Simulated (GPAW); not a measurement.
MnNiO2:

```xyz
4
Lattice="3.0944 0.0000 0.0000 0.0000 3.0944 0.0000 0.0000 0.0000 4.3741" Properties=species:S:1:pos:R:3 pbc="T T T"
Ni    0.0000    0.0000    0.0000
Mn    1.5472    1.5472    2.1870
O     0.0000    0.0000    2.1870
O     1.5472    1.5472    0.0000
```

The cell comes from a database or a generator and needn't be the stable form of this composition.

Base run:

- Program: GPAW 26.7.0
- Functional: LDA
- Potentials or basis: the program's PAW data sets (release 1.2.1) made for this functional
- Cutoff: 600 eV
- Basis: pw
- k mesh: 7 × 7 × 5
- Occupations: fermi-dirac, width 0.05 eV
- Spin: collinear spin, ferromagnetic start
- Starting moments: [2.0, 5.0, 0.0, 0.0] μB

Its results: band gap on the k mesh none (metal or under the smearing width); pressure -26.7 GPa; net moment 5.67 μB per cell; site moments Ni +1.07; Mn +3.98; O +0.13, +0.12 μB.

Task: The run is repeated on the same cell with these changes: functional from LDA to PBEsol; potentials or basis from the program's PAW data sets (release 1.2.1) made for this functional to PAW data sets generated in the run's folder for this functional. What comes out?

Result: Band gap on the k mesh none (metal or under the smearing width); pressure -17.0 GPa; net moment 6.26 μB per cell; site moments Ni +1.46; Mn +4.09; O +0.15, +0.17 μB.

Caveats: the cutoff is short for stress and forces, so pressures can be off by a GPa or more; the stock nickel data set gives pressures a few GPa off other programs; so large a pressure means that the cell lies far from this level's equilibrium, or that cutoff or potentials fall short; semilocal functionals often make such compounds metallic where correlation or magnetic order opens a gap, which also shifts bond lengths; only a ferromagnetic start was run, and an antiferromagnetic order may lie lower in energy.

Wall times with 4 atoms in the input: LDA single point, 64 s on one thread of Intel Xeon 6975P-C (Granite Rapids); PBEsol single point, 73 s on one thread of Arm Neoverse V2. This isn't a like-for-like benchmark. The hosts were shared, so the times are rough.
